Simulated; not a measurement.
# KSbO3: a relaxation, part 2 of 2

The task: find the equilibrium cell of KSbO3.

DFT PBE, scalar-relativistic, plane waves, PAW.

## (4) The relaxation

input.yaml

```yaml
crystal:
  lattice:
    - [2.7369454426, 1.580176188, 6.1656064289]
    - [-2.7369454426, 1.580176188, 6.1656064289]
    - [0.0, -3.160352376, 6.165606429]
  atoms:
    - { symbol: K, position: [0.6398161735, 0.6398161735, 0.6398161735] }
    - { symbol: K, position: [0.3601838265, 0.3601838265, 0.3601838265] }
    - { symbol: Sb, position: [0.8359816855, 0.8359816855, 0.8359816855] }
    - { symbol: Sb, position: [0.1640183145, 0.1640183145, 0.1640183145] }
    - { symbol: O, position: [0.8343312956, 0.035306632, 0.4422394626] }
    - { symbol: O, position: [0.035306632, 0.4422394626, 0.8343312956] }
    - { symbol: O, position: [0.4422394626, 0.8343312956, 0.035306632] }
    - { symbol: O, position: [0.1656687044, 0.964693368, 0.5577605374] }
    - { symbol: O, position: [0.964693368, 0.5577605374, 0.1656687044] }
    - { symbol: O, position: [0.5577605374, 0.1656687044, 0.964693368] }
basis:
  ecutwfc: 420
kpoints:
  mp_grid: { grid: [6, 6, 6] }
hamiltonian:
  xc: pbe
scf:
  occupations: { method: gaussian, width: 0.02 }
output:
  forces: true
  stress: true
  eigenvalues: true
  write_density: true
  write_potential: true
  elf: true
  volumetric_format: npy
relax:
  adjacent_minimum: "off"
  f_tol: 0.005
  max_steps: 80
  cell: { stress_tol: 0.05 }
```

Launch:

```console
$ dft run input.yaml --threads 2 --pin off --max-ram 5120MiB --backend cpu --events-out ev --progress --plain --runs-dir out
```

The log of the run:

```text
Warning: RAYON_NUM_THREADS=2 ignored (pool sized by the plan → 2); use --threads N
Engine: dft, aarch64-unknown-linux-gnu
Pseudopotentials: kind: paw
Pseudopotential: K, paw, valence charge 9, recommended cutoff 420 eV (normal), K.paw
Pseudopotential: Sb, paw, valence charge 15, recommended cutoff 420 eV (normal), Sb.paw
Pseudopotential: O, paw, valence charge 6, recommended cutoff 420 eV (normal), O.paw
Functional definition: PBE
  parameter kappa = 0.804
  parameter beta = 0.06672455060314922
  exchange = pbe_x(kappa = kappa, mu = beta*pi^2/3)
  correlation = pbe_c(beta = beta)
Crystal: 10 atoms, lattice volume = 159.992 Å³
Basis set: ecut = 420 eV, 3129 PW (Γ), exchange–correlation on 96×96×96 points (8 copies of the dense FFT grid, shifted against one another)
Bands: 52, of which v1, the nominal top of the filled ones, is band 42 counted from 1 (41 counted from 0)
Symmetry: 6 space group operations
Space group: R-3 (ITA 148), of the structure as read, at distance tolerance 5.4e-5 Å
k-points: 40 of 216
Non-local potential: K, projectors of the file, l = 0: 3, l = 1: 2, l = 2: 2
Non-local potential: Sb, projectors of the file, l = 0: 2, l = 1: 2, l = 2: 2, l = 3: 2
Non-local potential: O, projectors of the file, l = 0: 2, l = 1: 2, l = 2: 1
PAW form: soft (Blöchl's): semilocal exchange-correlation on the pseudo side does not see the compensation charge
PAW one-centre angular grid: K, 110 points (default); XC on 64 Gauss nodes
PAW one-centre angular grid: Sb, 590 points (default); XC on 64 Gauss nodes
PAW one-centre angular grid: O, 110 points (default); XC on 64 Gauss nodes
Initial density: superposition of atomic densities (neutral atoms: chi_scale 0, normalization atom), corrected by the library's trained network
Initial wavefunctions: pseudopotential atomic-orbital guess
Functional: x = pbe(κ = 0.804, μ = 0.2195149727645171), c = pbe(β = 0.06672455060314922)
SCF iter   1: F=—  HF=-19450.205843 eV  |F-HF|=—  |Δ(HF+E_count)|=         —  Δρ=1.53e-3  dr2=1.81e-3  ethr=1.77e-3  ⟨swp⟩=7.5  Hψ=9256  notcnv=0  defer=5
preconditioner: auto → Resta (q_TF=auto, 2.451 Å⁻¹)  ε∞=2.7  [insulator: Δε(μ)=2.700 eV  Ē_g=20.445 eV  σ=0.020 eV  W_gap=1.00  n_scr=34 (ndim 8)  ℏωp=26.9 eV  f_vac=0.140  D(μ)=0.00/eV (n_scr^D=0)  ε∞_Penn≈2.7]
SCF iter   2: F=—  HF=-19450.206540 eV  |F-HF|=—  |Δ(HF+E_count)|=   6.97e-4  Δρ=7.13e-4  dr2=3.02e-4  ethr=2.15e-6  ⟨swp⟩=2.9  Hψ=4779  notcnv=0  defer=122
SCF iter   3: F=—  HF=-19450.207094 eV  |F-HF|=—  |Δ(HF+E_count)|=   5.54e-4  Δρ=2.94e-4  dr2=6.10e-5  ethr=3.60e-7  ⟨swp⟩=2.1  Hψ=2866  notcnv=0  defer=122
SCF iter   4: F=—  HF=-19450.207339 eV  |F-HF|=—  |Δ(HF+E_count)|=   2.46e-4  Δρ=5.64e-5  dr2=4.46e-6  ethr=7.27e-8  ⟨swp⟩=2.0  Hψ=3157  notcnv=0  defer=122
SCF iter   5: F=—  HF=-19450.207339 eV  |F-HF|=—  |Δ(HF+E_count)|=   5.23e-7  Δρ=3.18e-5  dr2=1.11e-6  ethr=5.31e-9  ⟨swp⟩=2.0  Hψ=3637  notcnv=0  defer=122
SCF iter   6: F=-19450.207339 eV  HF=-19450.207339 eV  |F-HF|=3.82e-8  |Δ(HF+E_count)|=   3.18e-7  Δρ=4.79e-6  dr2=3.77e-8  ethr=1.19e-10  ⟨swp⟩=14.1  Hψ=16787  notcnv=0
SCF 1 converged in 6 iterations: F = -19450.207339 eV  dr2 = 3.77e-8
relax step   1: F+E_penalty+E_count = -19450.20733928 eV  Δ(F+E_penalty+E_count) = +0.000e0 eV  max|allowed force component| = 1.456e-2 eV/Å  Δτ_max = 0.0000 Å  P = +0.395 GPa  Ω = 159.992 Å³  (6 SCF iters, dr2 threshold 1.00e-7 eV, accepted)
Crystal: 10 atoms, lattice volume = 161.775 Å³
Basis set: ecut = 420 eV, 3189 PW (Γ), exchange–correlation on 96×96×96 points (8 copies of the dense FFT grid, shifted against one another)
Initial density: handed on by an earlier stage of this run
Initial wavefunctions: those handed on with the density
iter 1 solved again at ethr=7.15e-6 eV; its pass at ethr=3.10e-3 eV (dr2=6.00e-3 eV) is discarded
SCF iter   1: F=—  HF=-19450.204202 eV  |F-HF|=—  |Δ(HF+E_count)|=         —  Δρ=1.67e-3  dr2=6.00e-3  ethr=7.15e-6  ⟨swp⟩=3.3  Hψ=9316  notcnv=0  defer=1
preconditioner: auto → Resta (q_TF=auto, 2.446 Å⁻¹)  ε∞=2.7  [insulator: Δε(μ)=2.665 eV  Ē_g=20.404 eV  σ=0.020 eV  W_gap=1.00  n_scr=34 (ndim 8)  ℏωp=26.8 eV  f_vac=0.144  D(μ)=0.00/eV (n_scr^D=0)  ε∞_Penn≈2.7]
SCF iter   2: F=—  HF=-19450.202529 eV  |F-HF|=—  |Δ(HF+E_count)|=   1.67e-3  Δρ=7.58e-4  dr2=1.20e-3  ethr=7.14e-6  ⟨swp⟩=2.6  Hψ=3424  notcnv=0
SCF iter   3: F=—  HF=-19450.202171 eV  |F-HF|=—  |Δ(HF+E_count)|=   3.58e-4  Δρ=1.47e-4  dr2=4.98e-5  ethr=1.43e-6  ⟨swp⟩=2.0  Hψ=3094  notcnv=0
SCF iter   4: F=—  HF=-19450.202284 eV  |F-HF|=—  |Δ(HF+E_count)|=   1.13e-4  Δρ=4.07e-5  dr2=3.10e-6  ethr=5.93e-8  ⟨swp⟩=2.0  Hψ=2907  notcnv=0
SCF iter   5: F=—  HF=-19450.202286 eV  |F-HF|=—  |Δ(HF+E_count)|=   1.70e-6  Δρ=3.41e-5  dr2=1.36e-6  ethr=5.39e-10  ⟨swp⟩=15.4  Hψ=18617  notcnv=0
SCF iter   6: F=-19450.202286 eV  HF=-19450.202286 eV  |F-HF|=4.76e-8  |Δ(HF+E_count)|=   2.29e-7  Δρ=6.25e-6  dr2=6.58e-8  ethr=5.39e-10  ⟨swp⟩=7.1  Hψ=14410  notcnv=0
SCF 2 converged in 6 iterations: F = -19450.202286 eV  dr2 = 6.58e-8
relax step   2: F+E_penalty+E_count = -19450.20228579 eV  Δ(F+E_penalty+E_count) = +5.053e-3 eV  max|allowed force component| = 4.890e-2 eV/Å  Δτ_max = 0.0201 Å  P = -0.142 GPa  Ω = 161.775 Å³  energy of the carried Pulay correction = -5.311e-3 eV  (6 SCF iters, dr2 threshold 4.53e-7 eV, accepted)
Crystal: 10 atoms, lattice volume = 161.034 Å³
Basis set: ecut = 420 eV, 3153 PW (Γ), exchange–correlation on 96×96×96 points (8 copies of the dense FFT grid, shifted against one another)
iter 1 solved again at ethr=1.32e-6 eV; its pass at ethr=3.10e-3 eV (dr2=1.11e-3 eV) is discarded
SCF iter   1: F=—  HF=-19450.205887 eV  |F-HF|=—  |Δ(HF+E_count)|=         —  Δρ=8.07e-4  dr2=1.16e-3  ethr=1.32e-6  ⟨swp⟩=3.5  Hψ=8709  notcnv=0  defer=3
preconditioner: auto → Resta (q_TF=auto, 2.448 Å⁻¹)  ε∞=2.7  [insulator: Δε(μ)=2.675 eV  Ē_g=20.408 eV  σ=0.020 eV  W_gap=1.00  n_scr=34 (ndim 8)  ℏωp=26.8 eV  f_vac=0.140  D(μ)=0.00/eV (n_scr^D=0)  ε∞_Penn≈2.7]
SCF iter   2: F=—  HF=-19450.205569 eV  |F-HF|=—  |Δ(HF+E_count)|=   3.18e-4  Δρ=3.51e-4  dr2=2.23e-4  ethr=1.32e-6  ⟨swp⟩=2.7  Hψ=2993  notcnv=0  defer=1
SCF iter   3: F=—  HF=-19450.205506 eV  |F-HF|=—  |Δ(HF+E_count)|=   6.31e-5  Δρ=1.18e-4  dr2=1.93e-5  ethr=2.65e-7  ⟨swp⟩=2.2  Hψ=2992  notcnv=0
SCF iter   4: F=—  HF=-19450.205622 eV  |F-HF|=—  |Δ(HF+E_count)|=   1.16e-4  Δρ=4.33e-5  dr2=3.33e-6  ethr=2.30e-8  ⟨swp⟩=2.0  Hψ=2882  notcnv=0
SCF iter   5: F=—  HF=-19450.205622 eV  |F-HF|=—  |Δ(HF+E_count)|=   2.56e-7  Δρ=1.12e-5  dr2=2.34e-7  ethr=3.97e-9  ⟨swp⟩=2.0  Hψ=2720  notcnv=0
SCF iter   6: F=-19450.205622 eV  HF=-19450.205622 eV  |F-HF|=1.16e-8  |Δ(HF+E_count)|=   1.59e-7  Δρ=1.96e-6  dr2=7.23e-9  ethr=1.78e-10  ⟨swp⟩=14.0  Hψ=16294  notcnv=0
SCF 3 converged in 6 iterations: F = -19450.205622 eV  dr2 = 7.23e-9
relax step   3: F+E_penalty+E_count = -19450.20562206 eV  Δ(F+E_penalty+E_count) = -3.336e-3 eV  max|allowed force component| = 8.336e-3 eV/Å  Δτ_max = 0.0089 Å  P = +0.018 GPa  Ω = 161.034 Å³  energy of the carried Pulay correction = -3.110e-3 eV  (6 SCF iters, dr2 threshold 1.49e-7 eV, accepted)
[... 9 lines left out ...]
relax step   4: F+E_penalty+E_count = -19450.20570350 eV  Δ(F+E_penalty+E_count) = -8.144e-5 eV  max|allowed force component| = 5.040e-3 eV/Å  Δτ_max = 0.0005 Å  P = +0.006 GPa  Ω = 161.011 Å³  energy of the carried Pulay correction = -3.042e-3 eV  (5 SCF iters, dr2 threshold 4.34e-9 eV, accepted)
[... 7 lines left out ...]
relax step   5: F+E_penalty+E_count = -19450.20567143 eV  Δ(F+E_penalty+E_count) = +3.207e-5 eV  max|allowed force component| = 3.654e-3 eV/Å  Δτ_max = 0.0001 Å  P = +0.000 GPa  Ω = 161.022 Å³  energy of the carried Pulay correction = -3.076e-3 eV  (4 SCF iters, dr2 threshold 1.59e-9 eV, accepted)
[... 8 lines left out ...]
relax step   6: F+E_penalty+E_count = -19450.20883086 eV  Δ(F+E_penalty+E_count) = -3.159e-3 eV  max|allowed force component| = 3.569e-3 eV/Å  Δτ_max = 0.0000 Å  P = +0.034 GPa  Ω = 161.022 Å³  stress off target by 6.87e-2 GPa  SCF on the basis re-selected at this cell (its energy is not comparable with the rows above)  (5 SCF iters)
[... 11 lines left out ...]
relax step   7: F+E_penalty+E_count = -19450.20844869 eV  Δ(F+E_penalty+E_count) = +3.822e-4 eV  max|allowed force component| = 1.828e-3 eV/Å  Δτ_max = 0.0009 Å  P = +0.001 GPa  Ω = 161.154 Å³  energy of the carried Pulay correction = -4.118e-4 eV  (6 SCF iters, dr2 threshold 1.18e-8 eV, accepted)
iter 1 solved again at ethr=2.31e-7 eV; its pass at ethr=3.10e-3 eV (dr2=1.94e-4 eV) is discarded
SCF iter   1: F=—  HF=-19450.208731 eV  |F-HF|=—  |Δ(HF+E_count)|=         —  Δρ=7.23e-6  dr2=1.20e-8  ethr=2.31e-7  ⟨swp⟩=3.5  Hψ=14541  notcnv=0
eigensolver tolerance schedule: the retry pair's looser diagonalisation over-reported the residual by 16106.23 of it (diagonalisation noise at an unbounded share of the residual, at the tolerance the schedule requests for it); recorded, not acted on — ethr = c·dr2/N_el stays at c = 1.0e-1
SCF iter   2: F=—  HF=-19450.208851 eV  |F-HF|=—  |Δ(HF+E_count)|=   1.21e-4  Δρ=3.93e-6  dr2=4.11e-9  ethr=1.43e-11  ⟨swp⟩=3.6  Hψ=5477  notcnv=0
SCF iter   3: F=—  HF=-19450.208851 eV  |F-HF|=—  |Δ(HF+E_count)|=   8.08e-9  Δρ=1.52e-6  dr2=2.04e-9  ethr=4.90e-12  ⟨swp⟩=2.0  Hψ=3280  notcnv=0
SCF iter   4: F=—  HF=-19450.208851 eV  |F-HF|=—  |Δ(HF+E_count)|=  4.69e-10  Δρ=4.39e-7  dr2=1.52e-10  ethr=2.43e-12  ⟨swp⟩=2.0  Hψ=2729  notcnv=0
SCF iter   5: F=-19450.208851 eV  HF=-19450.208851 eV  |F-HF|=7.28e-12  |Δ(HF+E_count)|=  8.73e-11  Δρ=1.50e-7  dr2=2.70e-11  ethr=1.00e-12  ⟨swp⟩=7.0  Hψ=9824  notcnv=0
SCF 8 converged in 5 iterations: F = -19450.208851 eV  dr2 = 2.70e-11
relax step   8: F+E_penalty+E_count = -19450.20885138 eV  Δ(F+E_penalty+E_count) = -4.027e-4 eV  max|allowed force component| = 1.856e-3 eV/Å  Δτ_max = 0.0000 Å  P = +0.003 GPa  Ω = 161.154 Å³  stress off target by 7.50e-3 GPa  SCF on the basis re-selected at this cell (its energy is not comparable with the rows above)  (5 SCF iters)
basis re-selected at this cell: Δ(F+E_penalty+E_count) = -4.027e-4 eV, ΔP = +0.002 GPa vs the last step (what re-selecting the basis moved, of the pressure what is left beyond the Pulay correction that the steps carried, after the strain that the cell walked since its last selection, with what the two solves' SCF thresholds leave and, on support functions, any second-order correction that the steps lacked; it is no measure of the basis error at this ecutwfc). This SCF's stress stands 7.50e-3 GPa from its target on what of the cell is left free (relax.cell.stress_tol is 5.00e-2 GPa) and its largest allowed force component is 1.86e-3 eV/Å (relax.f_tol is 5.00e-3 eV/Å): within both
SCF converged after 5 iterations
Free energy (F): -19450.208851 eV
Harris-Foulkes:  -19450.208851 eV  (|F-HF|=7.28e-12)
Internal energy: -19450.208851 eV  (E = F + TS)
E sigma→0 (E₀):  -19450.208851 eV
Fermi energy:    6.310051 eV
--- Per-component energies (eV) ---
  E_band       = -649.667353
  E_kinetic    = 1978.587341
  E_local      = -7904.853415  (includes V_loc(G=0)·N_el)
  E_nonlocal   = 1053.987975
  E_hartree    = 3300.146735
  E_xc         = -990.972735
  E_vxc        = -1089.225416  (∫ρ·V_xc dr)
  E_paw        = -11679.059402  (= ΣΔE_a)
  E_vpaw       = -1288.472151  (= ΣTr[D̂ρ^β])
  E_aug_tail   = 0.014525  (compensation charges beyond the density's cutoff)
  E_ewald      = -5208.059874
  E_smearing   = -0.000000  (= −TS)
  E_closure    = -0.000000  (closes the sum)
  Σ components = -19450.208851   (vs F -19450.208851, Δ=0.00e0)
--- Forces (eV/Å), atoms counted from 1 ---
  atom   1  K      0.00000000    -0.00000000    -0.00076170
  atom   2  K      0.00000000     0.00000000     0.00076170
  atom   3  Sb     0.00000000     0.00000000     0.00185570
  atom   4  Sb     0.00000000    -0.00000000    -0.00185570
  atom   5  O     -0.00004605    -0.00154961    -0.00009348
  atom   6  O     -0.00131897     0.00081468    -0.00009348
  atom   7  O      0.00136502     0.00073492    -0.00009348
  atom   8  O      0.00004605     0.00154961     0.00009348
  atom   9  O      0.00131897    -0.00081468     0.00009348
  atom  10  O     -0.00136502    -0.00073492     0.00009348
  max |Σ_I F_I| component: 2.39e-18 eV/Å
--- Stress (GPa, compression-positive) ---
        0.001479      -0.000000       0.000000
        0.000000       0.001479       0.000000
        0.000000       0.000000       0.007502
  P = ⅓ Tr σ = 0.0035 GPa (0.035 kbar)
--- Band table (eV; the first three rows and the last of 40) ---
  k-point 0: bands = ["-22.9095", "-22.9095", "-22.8654", "-22.8654", "-22.7750", "-22.7471", "-22.7471", "-22.7223", "-22.7223", "-22.7125", "-22.3226", "-22.1883", "-13.2851", "-11.4517", "-11.3838", "-11.3838", "-10.3603", "-10.3603", "-6.0386", "-6.0386", "-5.7384", "-5.6811", "-5.5929", "-5.5929", "-3.6934", "-0.4561", "0.3002", "1.5424", "1.5424", "1.5697", "1.5697", "3.9649", "3.9649", "4.3397", "4.4228", "4.4262", "4.4335", "4.4335", "4.6753", "4.6753", "4.7985", "4.7985", "7.6478", "10.3880", "12.0347", "12.5168", "13.5530", "13.5530", "13.6435", "13.6435", "13.6978", "14.9076"]
  k-point 1: bands = ["-22.9241", "-22.9177", "-22.8555", "-22.8495", "-22.7763", "-22.7559", "-22.7521", "-22.7180", "-22.7151", "-22.7115", "-22.3146", "-22.1961", "-13.1999", "-11.5485", "-11.4621", "-11.3295", "-10.4138", "-10.3517", "-6.0477", "-6.0129", "-5.7589", "-5.6782", "-5.5994", "-5.5811", "-3.4585", "-0.5686", "0.3499", "1.4989", "1.5402", "1.6036", "1.7884", "3.5511", "3.9287", "4.0923", "4.2936", "4.4130", "4.4791", "4.4913", "4.6633", "4.6921", "4.8314", "4.9019", "8.0833", "10.3735", "12.1902", "12.4961", "13.1190", "13.3887", "13.6232", "13.7533", "14.3728", "14.6394"]
  k-point 2: bands = ["-22.9427", "-22.9301", "-22.8369", "-22.8262", "-22.7830", "-22.7728", "-22.7567", "-22.7174", "-22.7052", "-22.7044", "-22.2940", "-22.2163", "-12.9684", "-11.9209", "-11.4867", "-11.1919", "-10.5497", "-10.3426", "-6.0617", "-5.9892", "-5.7966", "-5.6627", "-5.5987", "-5.5601", "-2.8809", "-0.9279", "0.5301", "1.4193", "1.5519", "1.6834", "2.1252", "3.0578", "3.5682", "3.9002", "4.0819", "4.4284", "4.4667", "4.4961", "4.7223", "4.7880", "4.8601", "4.9193", "8.9109", "10.2667", "12.3088", "12.6572", "12.9568", "13.2818", "13.4924", "13.9266", "14.2447", "14.3322"]
  k-point 39: bands = ["-22.9095", "-22.9095", "-22.8654", "-22.8654", "-22.7749", "-22.7471", "-22.7471", "-22.7223", "-22.7223", "-22.7126", "-22.3221", "-22.1886", "-13.3103", "-11.4057", "-11.3818", "-11.3818", "-10.3665", "-10.3665", "-6.0043", "-6.0043", "-5.7494", "-5.7393", "-5.6148", "-5.6148", "-3.6956", "-0.2594", "0.3126", "1.4525", "1.4525", "1.6077", "1.6077", "3.9114", "3.9114", "3.9124", "4.3206", "4.4172", "4.4172", "4.5132", "4.8034", "4.8034", "4.8100", "4.8100", "8.1991", "10.2743", "11.2723", "13.1034", "13.3689", "13.3689", "13.7452", "13.9500", "13.9500", "14.8196"]
--- Relaxed structure (6 steps of the walk, 6 accepted, 2 SCFs on fresh bases) ---
  F+E_penalty+E_count = -19450.20885138 eV   max|allowed force component| = 1.856e-3 eV/Å   (the final SCF, on the basis selected at the relaxed cell)
  cell:  # Å, volume = 161.1541 Å³
    - [2.740128086087891, 1.5820136881822484, 6.195963945545752]
    - [-2.740128086087891, 1.5820136881822484, 6.195963945545752]
    - [1.8463103329016986e-19, -3.1640273761684434, 6.1959639455958095]
  atoms:
    - { symbol: K, position: [0.6391607523066453, 0.6391607523066453, 0.6391607523066452] }
    - { symbol: K, position: [0.36083924769335457, 0.36083924769335457, 0.36083924769335457] }
    - { symbol: Sb, position: [0.8359216200513206, 0.8359216200513206, 0.8359216200513206] }
    - { symbol: Sb, position: [0.16407837994867913, 0.16407837994867913, 0.16407837994867913] }
    - { symbol: O, position: [0.8347991567346232, 0.03545279347004171, 0.4424553380280325] }
    - { symbol: O, position: [0.03545279347004193, 0.4424553380280326, 0.8347991567346232] }
    - { symbol: O, position: [0.44245533802803255, 0.8347991567346233, 0.03545279347004193] }
    - { symbol: O, position: [0.16520084326537643, 0.9645472065299581, 0.5575446619719674] }
    - { symbol: O, position: [0.9645472065299578, 0.5575446619719673, 0.16520084326537654] }
    - { symbol: O, position: [0.5575446619719672, 0.16520084326537632, 0.9645472065299578] }
```

It took 95 s on 2 threads of Arm Neoverse V1, shared host; peak memory 0.63 GiB.

Step by step:

| step | energy from step 1 (eV/cell) | largest force component (eV/Å) | pressure (GPa) | volume (Å³) |
| --- | --- | --- | --- | --- |
| 1 | 0.0000 | 0.0146 | 0.39 | 159.99 |
| 2 | 0.0051 | 0.0489 | -0.14 | 161.78 |
| 3 | 0.0017 | 0.0083 | 0.02 | 161.03 |
| 4 | 0.0016 | 0.0050 | 0.01 | 161.01 |
| 5 | 0.0017 | 0.0037 | 0.00 | 161.02 |
| 6 | -0.0015 | 0.0036 | 0.03 | 161.02 |
| 7 | -0.0011 | 0.0018 | 0.00 | 161.15 |
| 8 | -0.0015 | 0.0019 | 0.00 | 161.15 |

Step 1 is the start. Steps 6, 8 each repeat the geometry before them on a plane-wave basis chosen anew, so the energy can jump there without any move. The walk judges its steps with a correction for the finite basis (Pulay term) that this column leaves out, so accepted steps can climb here and lower ones be refused.

Lengths and angles in the start's conventional setting:

|  | before | after | change |
| --- | --- | --- | --- |
| a (Å) | 5.474 | 5.480 | +0.1 % |
| b (Å) | 5.474 | 5.480 | +0.1 % |
| c (Å) | 18.497 | 18.588 | +0.5 % |
| volume (Å³/atom) | 16.00 | 16.12 | +0.7 % |
| shortest distance (Å) | 2.027 | 2.029 | +0.1 % |
| space group (0.01 Å) | R-3 | R-3 | same |

The run keeps the 6 symmetry operations of the start, so it could not have lowered the symmetry.

Axes a, b and c in the maps are those of this run's conventional cell (a, b, c = 5.480, 5.480, 18.588 Å).

Density in a lattice plane of the grid's cell (edges 5.48 and 18.59 Å, at 0.005 of the third edge), which holds K and Sb and O.

Ten even steps from ' ' (0.00 e/Å³) to '@' (14.93 e/Å³):
```
                
    ::..        
@@..          ..
..              
            ..  
                
::..          ..
..              
      --..      
                
        ..--    
..              
::..          ..
                
    ....        
..  ..          
@@..          ..
          ..::  
                
                
```
Columns run along the first of these edges and rows up along the second, over one cell in 8 and 20 even steps from the bottom left corner. Atoms in the plane (fractional): K at (1.00, 0.36), K at (1.00, 0.64), Sb at (1.00, 0.16), Sb at (0.00, 0.84), O at (0.40, 0.56), O at (0.60, 0.44).

ELF in the same plane.

Ten even steps from ' ' (0.00) to '@' (0.87):
```
  ..**==        
..==%%@@==  ....
  ::++**..  ..::
..::..  ::%%@@--
    ..  ::@@@@==
==..        ....
##@@        ..@@
@@**--@@@@::  ##
    @@**@@::    
    ..::..::..  
      ::@@**@@..
@@##  ::@@@@==++
##@@..        @@
==......      ..
  ==@@@@--  ....
..--@@@@::  ..::
  ::..  ..****::
....::  ==@@%%++
          ++##..
                
```
Columns run along the first of these edges and rows up along the second, over one cell in 8 and 20 even steps from the bottom left corner. Atoms in the plane (fractional): K at (1.00, 0.36), K at (1.00, 0.64), Sb at (1.00, 0.16), Sb at (0.00, 0.84), O at (0.40, 0.56), O at (0.60, 0.44).

Both are smooth fields of the valence electrons: close to the nuclei they are not physical.

Outside the cores ELF peaks at 0.88 in the shell around O, 0.6 Å from O; 0.88 beside O, off the lines to its neighbours, 0.6 Å from O.

## (5) What came out

What follows sums up all 2 parts. Changes of volume or cell count from the first structure of part 1.

```
                                                               quantity                                                                        value
                                            relaxed cell (conventional)  a = 5.480 Å, b = 5.480 Å, c = 18.588 Å, α = 90.00°, β = 90.00°, γ = 120.00°
                                                   space group (0.01 Å)                                                                R-3 (No. 148)
                                                                 volume                                                                16.12 Å³/atom
formation energy (elements from runs with the same settings, not shown)                                                                -1.59 eV/atom
                                                        gap on the mesh                                                                      2.68 eV
```

**Reading.** The cell grew by 6.7 % in volume on relaxing. Spin-orbit coupling is left out, which matters for the bands of Sb.

These are semilocal Kohn-Sham gaps, which aren't the measured quantity. 
